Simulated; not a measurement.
# Ti: energy landscapes, part 2 of 2

The task, for Ti: disturb the structure and relax it again.

DFT PBEsol, scalar-relativistic, plane waves, PAW. The steps go on from the part before.

### 9 Relaxation of the disturbed structure

The input, input.yaml:

```yaml
crystal:
  lattice:
    - [2.9004352001, 0.0, 4.5909904468]
    - [2.9004352001, 0.0, -4.5909904468]
    - [-2.9004352001, 5.0237011307, 0.0]
  atoms:
    - { symbol: Ti, position: [0.3189814914, 0.0608279319, 0.3300526954] }
    - { symbol: Ti, position: [0.3189814914, 0.0608279319, 0.8300526954] }
    - { symbol: Ti, position: [0.8189814914, 0.5608279319, 0.3300526954] }
    - { symbol: Ti, position: [0.8189814914, 0.5608279319, 0.8300526954] }
    - { symbol: Ti, position: [0.7356481581, 0.9774945986, 0.1633860288] }
    - { symbol: Ti, position: [0.7356481581, 0.9774945986, 0.6633860288] }
    - { symbol: Ti, position: [0.0171295604, 0.3242044767, 0.1896311321] }
    - { symbol: Ti, position: [0.2356481581, 0.4774945986, 0.6633860288] }
basis:
  ecutwfc: 420
kpoints:
  mp_grid: { grid: [8, 8, 8] }
hamiltonian:
  xc: pbesol
scf:
  occupations: { method: gaussian, width: 0.15 }
output:
  forces: true
  stress: true
  eigenvalues: true
  write_density: true
  write_potential: true
  elf: true
  volumetric_format: npy
relax:
  adjacent_minimum: "off"
  f_tol: 0.01
  max_steps: 80
  cell: { stress_tol: 0.1 }
```

Run with:

```sh
$ dft run input.yaml --threads 2 --pin off --max-ram 5120MiB --backend cpu --events-out ev --progress --plain --runs-dir out
```

The log of the run:

```text
Warning: RAYON_NUM_THREADS=2 ignored (pool sized by the plan → 2); use --threads N
Engine: dft, x86_64-unknown-linux-gnu
Pseudopotentials: kind: paw
Pseudopotential: Ti, paw, valence charge 12, recommended cutoff 420 eV (normal), Ti.paw
Functional definition: PBEsol
  exchange = pbesol_x
  correlation = pbesol_c
Crystal: 8 atoms, lattice volume = 133.790 Å³
Basis set: ecut = 420 eV, 2591 PW (Γ), exchange–correlation on 80×80×80 points (8 copies of the dense FFT grid, shifted against one another)
Bands: 58, of which v1, the nominal top of the filled ones, is band 48 counted from 1 (47 counted from 0)
Symmetry: 1 space group operations
Space group: P1 (ITA 1), of the structure as read, at distance tolerance 5.1e-5 Å
k-points: 260 of 512 (time reversal used)
Non-local potential: Ti, projectors of the file, l = 0: 3, l = 1: 2, l = 2: 3, l = 3: 1
PAW form: soft (Blöchl's): semilocal exchange-correlation on the pseudo side does not see the compensation charge
PAW frozen core: Ti, regenerated for the run's functional, and the local potential with it (the file was generated under x = pbe(κ = 0.804, μ = 0.2195149727645171), c = pbe(β = 0.06672455060314922))
PAW one-centre angular grid: Ti, 590 points (default); XC on 64 Gauss nodes
Initial density: superposition of atomic densities (neutral atoms: chi_scale 0, normalization atom), corrected by the library's trained network
Initial wavefunctions: pseudopotential atomic-orbital guess
Functional: x = pbesol(κ = 0.804, μ = 0.12345679012345678), c = pbesol(β = 0.046)
SCF iter   1: F=—  HF=-19787.029271 eV  |F-HF|=—  |Δ(HF+E_count)|=         —  Δρ=2.33e-2  dr2=1.25e0  ethr=1.77e-3  ⟨swp⟩=6.7  Hψ=53865  notcnv=0
preconditioner: auto → Kerker (q_TF=auto, 2.581 Å⁻¹)  [metal: Δε(μ)=0.001 eV  Ē_g=2.497 eV  σ=0.150 eV  W_gap=0.01  n_scr=44 (ndim 8)  ℏωp=18.2 eV  f_vac=0.000  D(μ)=11.45/eV (n_scr^D=148)]
SCF iter   2: F=—  HF=-19786.896828 eV  |F-HF|=—  |Δ(HF+E_count)|=   1.32e-1  Δρ=9.85e-3  dr2=2.06e-1  ethr=1.30e-3  ⟨swp⟩=2.0  Hψ=21152  notcnv=0  defer=231
SCF iter   3: F=—  HF=-19786.869123 eV  |F-HF|=—  |Δ(HF+E_count)|=   2.77e-2  Δρ=2.43e-3  dr2=1.03e-2  ethr=2.14e-4  ⟨swp⟩=2.0  Hψ=23234  notcnv=0  defer=231
SCF iter   4: F=—  HF=-19786.867882 eV  |F-HF|=—  |Δ(HF+E_count)|=   1.24e-3  Δρ=1.04e-3  dr2=1.51e-3  ethr=1.07e-5  ⟨swp⟩=2.0  Hψ=19187  notcnv=0  defer=231
SCF iter   5: F=—  HF=-19786.867660 eV  |F-HF|=—  |Δ(HF+E_count)|=   2.23e-4  Δρ=2.32e-4  dr2=1.25e-4  ethr=1.58e-6  ⟨swp⟩=2.0  Hψ=25242  notcnv=0  defer=231
SCF iter   6: F=—  HF=-19786.867644 eV  |F-HF|=—  |Δ(HF+E_count)|=   1.58e-5  Δρ=6.51e-5  dr2=9.70e-6  ethr=1.30e-7  ⟨swp⟩=2.0  Hψ=18107  notcnv=0  defer=231
SCF iter   7: F=—  HF=-19786.867605 eV  |F-HF|=—  |Δ(HF+E_count)|=   3.83e-5  Δρ=1.77e-5  dr2=5.92e-7  ethr=1.01e-8  ⟨swp⟩=2.0  Hψ=19133  notcnv=0  defer=284
SCF iter   8: F=-19786.867605 eV  HF=-19786.867605 eV  |F-HF|=4.82e-8  |Δ(HF+E_count)|=   6.14e-8  Δρ=5.84e-6  dr2=7.25e-8  ethr=1.04e-10  ⟨swp⟩=14.5  Hψ=100355  notcnv=0
SCF 1 converged in 8 iterations: F = -19786.867605 eV  dr2 = 7.25e-8
relax step   1: F+E_penalty+E_count = -19786.86760536 eV  Δ(F+E_penalty+E_count) = +0.000e0 eV  max|allowed force component| = 8.821e0 eV/Å  Δτ_max = 0.0000 Å  P = +7.466 GPa  Ω = 133.790 Å³  (8 SCF iters, dr2 threshold 1.00e-7 eV, accepted)
[... from here on, the SCF cycles and remarks between the steps are left out ...]
relax step   2: F+E_penalty+E_count = -19788.67219655 eV  Δ(F+E_penalty+E_count) = -1.805e0 eV  max|allowed force component| = 4.624e0 eV/Å  Δτ_max = 0.1947 Å  P = +4.699 GPa  Ω = 132.197 Å³  energy of the carried Pulay correction = +2.153e-4 eV  (8 SCF iters, dr2 threshold 8.00e-7 eV, accepted)
relax step   3: F+E_penalty+E_count = -19789.69015009 eV  Δ(F+E_penalty+E_count) = -1.018e0 eV  max|allowed force component| = 3.198e0 eV/Å  Δτ_max = 0.1947 Å  P = +3.013 GPa  Ω = 132.136 Å³  energy of the carried Pulay correction = +2.237e-4 eV  (8 SCF iters, dr2 threshold 8.00e-7 eV, accepted)
relax step   4: F+E_penalty+E_count = -19790.41128430 eV  Δ(F+E_penalty+E_count) = -7.211e-1 eV  max|allowed force component| = 2.095e0 eV/Å  Δτ_max = 0.1991 Å  P = +1.789 GPa  Ω = 132.411 Å³  energy of the carried Pulay correction = +1.863e-4 eV  (8 SCF iters, dr2 threshold 8.00e-7 eV, accepted)
relax step   5: F+E_penalty+E_count = -19790.87313935 eV  Δ(F+E_penalty+E_count) = -4.619e-1 eV  max|allowed force component| = 1.077e0 eV/Å  Δτ_max = 0.1949 Å  P = +0.812 GPa  Ω = 133.001 Å³  energy of the carried Pulay correction = +1.064e-4 eV  (7 SCF iters, dr2 threshold 8.00e-7 eV, accepted)
relax step   6: F+E_penalty+E_count = -19791.11833230 eV  Δ(F+E_penalty+E_count) = -2.452e-1 eV  max|allowed force component| = 5.636e-1 eV/Å  Δτ_max = 0.2000 Å  P = +0.774 GPa  Ω = 133.082 Å³  energy of the carried Pulay correction = +9.538e-5 eV  (6 SCF iters, dr2 threshold 8.00e-7 eV, accepted)
relax step   7: F+E_penalty+E_count = -19791.18997655 eV  Δ(F+E_penalty+E_count) = -7.164e-2 eV  max|allowed force component| = 2.528e-1 eV/Å  Δτ_max = 0.1850 Å  P = -0.271 GPa  Ω = 134.165 Å³  energy of the carried Pulay correction = -5.036e-5 eV  (6 SCF iters, dr2 threshold 8.00e-7 eV, accepted)
relax step   8: F+E_penalty+E_count = -19791.21707411 eV  Δ(F+E_penalty+E_count) = -2.710e-2 eV  max|allowed force component| = 3.112e-2 eV/Å  Δτ_max = 0.0551 Å  P = -0.143 GPa  Ω = 133.995 Å³  energy of the carried Pulay correction = -2.755e-5 eV  (6 SCF iters, dr2 threshold 8.00e-7 eV, accepted)
relax step   9: F+E_penalty+E_count = -19791.21769607 eV  Δ(F+E_penalty+E_count) = -6.220e-4 eV  max|allowed force component| = 2.813e-3 eV/Å  Δτ_max = 0.0079 Å  P = -0.035 GPa  Ω = 133.872 Å³  energy of the carried Pulay correction = -1.097e-5 eV  (6 SCF iters, dr2 threshold 1.34e-7 eV, accepted)
relax step  10: F+E_penalty+E_count = -19791.21770018 eV  Δ(F+E_penalty+E_count) = -4.112e-6 eV  max|allowed force component| = 2.808e-3 eV/Å  Δτ_max = 0.0000 Å  P = -0.046 GPa  Ω = 133.872 Å³  stress off target by 6.54e-2 GPa  SCF on the basis re-selected at this cell (its energy is not comparable with the rows above)  (7 SCF iters)
basis re-selected at this cell: Δ(F+E_penalty+E_count) = -4.112e-6 eV, ΔP = -0.011 GPa vs the last step (what re-selecting the basis moved, of the pressure what is left beyond the Pulay correction that the steps carried, after the strain that the cell walked since its last selection, with what the two solves' SCF thresholds leave and, on support functions, any second-order correction that the steps lacked; it is no measure of the basis error at this ecutwfc). This SCF's stress stands 6.54e-2 GPa from its target on what of the cell is left free (relax.cell.stress_tol is 1.00e-1 GPa) and its largest allowed force component is 2.81e-3 eV/Å (relax.f_tol is 1.00e-2 eV/Å): within both
SCF converged after 7 iterations
Free energy (F): -19791.217700 eV
Harris-Foulkes:  -19791.217700 eV  (|F-HF|=3.64e-12)
Internal energy: -19791.128212 eV  (E = F + TS)
E sigma→0 (E₀):  -19791.172956 eV
Entropy (-TS):   -0.089489 eV (-11.186 meV/atom)
Fermi energy:    13.847495 eV
--- Per-component energies (eV) ---
  E_band       = -1201.379972
  E_kinetic    = 2184.374613
  E_local      = -6342.151200  (includes V_loc(G=0)·N_el)
  E_nonlocal   = 75.124714
  E_hartree    = 2610.383833
  E_xc         = -775.481216
  E_vxc        = -974.538205  (∫ρ·V_xc dr)
  E_paw        = -8180.457537  (= ΣΔE_a)
  E_vpaw       = -1364.958409  (= ΣTr[D̂ρ^β])
  E_aug_tail   = 0.000846  (compensation charges beyond the density's cutoff)
  E_ewald      = -9364.037338
  E_core_change = 1.115074  (= ΣΔE_core)
  E_smearing   = -0.089489  (= −TS)
  E_closure    = 0.000000  (closes the sum)
  Σ components = -19791.217700   (vs F -19791.217700, Δ=0.00e0)
--- Forces (eV/Å), atoms counted from 1 ---
  atom   1  Ti     0.00008844    -0.00154576    -0.00025279
  atom   2  Ti    -0.00026138     0.00116087    -0.00092601
  atom   3  Ti    -0.00004174    -0.00180763    -0.00280759
  atom   4  Ti    -0.00049847     0.00121894    -0.00100697
  atom   5  Ti     0.00033229    -0.00095508     0.00058271
  atom   6  Ti    -0.00017130     0.00132494     0.00144684
  atom   7  Ti     0.00018744    -0.00028048     0.00202199
  atom   8  Ti     0.00036472     0.00088421     0.00094182
  max |Σ_I F_I| component: 2.14e-9 eV/Å
--- Stress (GPa, compression-positive) ---
       -0.064677      -0.002284       0.001039
       -0.002284      -0.057926       0.000148
        0.001039       0.000148      -0.015540
  P = ⅓ Tr σ = -0.0460 GPa (-0.460 kbar)
--- Band table (eV; the first three rows and the last of 260) ---
  k-point 0: bands = ["-42.6707", "-42.5301", "-42.5059", "-42.5034", "-42.5033", "-42.5032", "-42.5031", "-42.4762", "-19.4295", "-19.3150", "-19.3149", "-19.3149", "-19.3148", "-19.2423", "-19.0980", "-19.0769", "-18.8625", "-18.8128", "-18.7962", "-18.7961", "-18.7960", "-18.7959", "-18.7632", "-18.7631", "-18.7630", "-18.7628", "-18.6988", "-18.6977", "-18.6634", "-18.6116", "-18.5823", "-18.5822", "7.5768", "11.0672", "11.1963", "11.1965", "11.1967", "11.1968", "11.4531", "11.5697", "11.8943", "12.9911", "12.9915", "12.9924", "12.9925", "13.2613", "14.3171", "14.5212", "14.6395", "14.6464", "14.7403", "14.7871", "15.0979", "15.1763", "15.1782", "15.2779", "15.2782", "15.2783"]
[... 3 lines left out ...]
--- Relaxed structure (9 steps of the walk, 9 accepted, 1 SCFs on fresh bases) ---
  F+E_penalty+E_count = -19791.21770018 eV   max|allowed force component| = 2.808e-3 eV/Å   (the final SCF, on the basis selected at the relaxed cell)
  cell:  # Å, volume = 133.8715 Å³
    - [2.9025983637448873, 1.2134082836694682e-5, 4.588507464241389]
    - [2.902715316022665, 3.061154487398708e-5, -4.588581350804023]
    - [-2.9026198210842775, 5.0255745208376466, 2.6833780109666737e-5]
  atoms:
    - { symbol: Ti, position: [0.29159494596522806, 0.041576969947096504, 0.3331757511751544] }
    - { symbol: Ti, position: [0.291600484111366, 0.041572070131823735, 0.8331357301994113] }
    - { symbol: Ti, position: [0.7916285968627768, 0.5415380105993295, 0.33318590850190727] }
    - { symbol: Ti, position: [0.7916008406532558, 0.5415792742845292, 0.8331259127704694] }
    - { symbol: Ti, position: [0.7083953284440463, 0.9584101038820716, 0.16686817907145962] }
    - { symbol: Ti, position: [0.7083896153284402, 0.9584439142392787, 0.6668164363940953] }
    - { symbol: Ti, position: [0.2083883320937248, 0.4584408932183517, 0.16684876127668027] }
    - { symbol: Ti, position: [0.2084018568411622, 0.45843876379751985, 0.6668433207108238] }
```

Run time: 16 min. Hardware: 2 threads of Intel Xeon Platinum 8488C (Sapphire Rapids), shared host; peak memory 1.6 GiB.

Step by step:

| step | E - E(step 1) (eV/cell) | largest force component (eV/Å) | pressure (GPa) | volume (Å³) |
| --- | --- | --- | --- | --- |
| 1 | 0.0000 | 8.8207 | 7.47 | 133.79 |
| 2 | -1.8046 | 4.6235 | 4.70 | 132.20 |
| 3 | -2.8225 | 3.1975 | 3.01 | 132.14 |
| 4 | -3.5437 | 2.0948 | 1.79 | 132.41 |
| 5 | -4.0055 | 1.0772 | 0.81 | 133.00 |
| 6 | -4.2507 | 0.5636 | 0.77 | 133.08 |
| 7 | -4.3224 | 0.2528 | -0.27 | 134.17 |
| 8 | -4.3495 | 0.0311 | -0.14 | 134.00 |
| 9 | -4.3501 | 0.0028 | -0.04 | 133.87 |
| 10 | -4.3501 | 0.0028 | -0.05 | 133.87 |

Step 1 is the start. Step 10 repeats the geometry before it on a plane-wave basis chosen anew for that cell, so its energy need not be comparable with the rows above.

|  | before | after | change |
| --- | --- | --- | --- |
| a (Å) | 5.430 | 5.430 | 0.0 % |
| b (Å) | 5.430 | 5.430 | 0.0 % |
| c (Å) | 5.801 | 5.804 | 0.0 % |
| α (°) | 105.49 | 105.51 | 0.0 % |
| β (°) | 105.49 | 105.51 | 0.0 % |
| γ (°) | 115.43 | 115.37 | -0.1 % |
| volume (Å³/atom) | 16.72 | 16.73 | +0.1 % |
| shortest distance (Å) | 1.776 | 2.840 | +59.9 % |
| space group (0.01 Å) | P1 | P6_3/mmc | changed |

Density in a lattice plane of the grid's cell (edges 5.43 and 5.80 Å, at 0.042 of the third edge), which holds Ti.

Values in e/Å³, 12 rows by 12 columns:
```
0.18 0.19 0.57 3.81 5.52 1.85 0.27 0.19 0.19 0.19 0.19 0.18
0.19 0.27 2.49 9.39 9.19 2.48 0.26 0.20 0.28 0.68 0.67 0.28
0.20 0.29 1.88 5.73 3.79 0.59 0.21 0.30 1.94 5.67 3.57 0.53
0.19 0.20 0.33 0.48 0.32 0.22 0.21 0.54 3.89 6.99 3.00 0.36
0.17 0.17 0.18 0.19 0.21 0.21 0.21 0.34 1.21 1.60 0.48 0.19
0.17 0.17 0.19 0.30 0.48 0.35 0.21 0.20 0.22 0.21 0.17 0.17
0.18 0.19 0.57 3.81 5.53 1.85 0.27 0.19 0.19 0.19 0.19 0.18
0.19 0.27 2.49 9.39 9.19 2.47 0.26 0.20 0.28 0.68 0.67 0.28
0.20 0.29 1.88 5.73 3.79 0.59 0.21 0.30 1.94 5.67 3.57 0.53
0.19 0.20 0.33 0.48 0.32 0.22 0.21 0.54 3.89 6.99 3.00 0.36
0.17 0.17 0.18 0.19 0.21 0.21 0.21 0.34 1.20 1.59 0.48 0.19
0.17 0.17 0.19 0.30 0.48 0.35 0.21 0.20 0.22 0.21 0.17 0.17
```
Columns run along the first of these edges and rows up along the second, over one cell in 12 and 12 even steps from the bottom left corner. Atoms in the plane (fractional): Ti at (0.29, 0.33), Ti at (0.29, 0.83).

ELF in the same plane.

Ten even steps from ' ' (0.11) to '@' (0.72):
```
%%%%==..  --**##**==..  ::====--::....--++##
**++..  ==%%##++####--  ::++++::..      ..==
--::  ::##++    ++##--  ::--..  ......    ..
::..  ==%%==  ::##**..  ....  ::**%%##==..  
....  --########**::  ....  --##%%##%%**::  
::::    --++**==..  ::--..::**%%++++%%**..  
====::          ::==**==..::**%%##%%%%==  ..
####**--::....::==****==....==**####--    ==
@@@@%%**--::......::--::..    ..::..    --##
@@@@%%==..    ....    ........      ..--**%%
%%%%==..  --**##**==..  ::====--::....--++##
**++..  ==%%##++####--  ::++++::..      ..==
--::  ::##++    ++##--  ::--..  ......    ..
::..  ==%%==  ::##**..  ....  ::**%%##==..  
....  --########**::  ....  --##%%##%%**::  
::::    --++**==..  ::--..::**%%++++%%**..  
====::          ::==**==..::**%%##%%%%==  ..
####**--::....::==****==....==**####--    ==
@@@@%%**--::......::--::..    ..::..    --##
@@@@%%==..    ....    ........      ..--**%%
```
Columns run along the first of these edges and rows up along the second, over one cell in 22 and 20 even steps from the bottom left corner. Atoms in the plane (fractional): Ti at (0.29, 0.33), Ti at (0.29, 0.83).

Both are smooth fields of the valence electrons: close to the nuclei they are not physical.

Outside the cores ELF peaks at 0.76 between the atoms, 2.0 Å from Ti.

### 10 What came out

The summary covers parts 1 to 2. Changes of volume or cell count from the first structure of part 1.

```
                                                                           quantity                                            value
                  cost of the disturbance (test of stability by relaxation, step 3)                                     0.6 meV/atom
end of the relaxation, from the reference (test of stability by relaxation, step 3)                                    -0.0 meV/atom
                        final space group (test of stability by relaxation, step 3)  P6_3/mmc (tolerance 0.05 Å; reference P6_3/mmc)
                            volume change (test of stability by relaxation, step 3)                                          +0.04 %
                    cost of the disturbance (symmetry broken, then relaxed, step 7)                                   543.8 meV/atom
  end of the relaxation, from the reference (symmetry broken, then relaxed, step 7)                                    -0.0 meV/atom
                          final space group (symmetry broken, then relaxed, step 7)  P6_3/mmc (tolerance 0.05 Å; reference P6_3/mmc)
                              volume change (symmetry broken, then relaxed, step 7)                                          +0.06 %
```

In words: Test of stability by relaxation, step 3: it comes back to the reference (within 1.5 meV/atom), so the structure resists this disturbance. Symmetry broken, then relaxed, step 7: the relaxation returns to the undisturbed structure, within 1.5 meV/atom: a sign of a true local minimum against this disturbance.
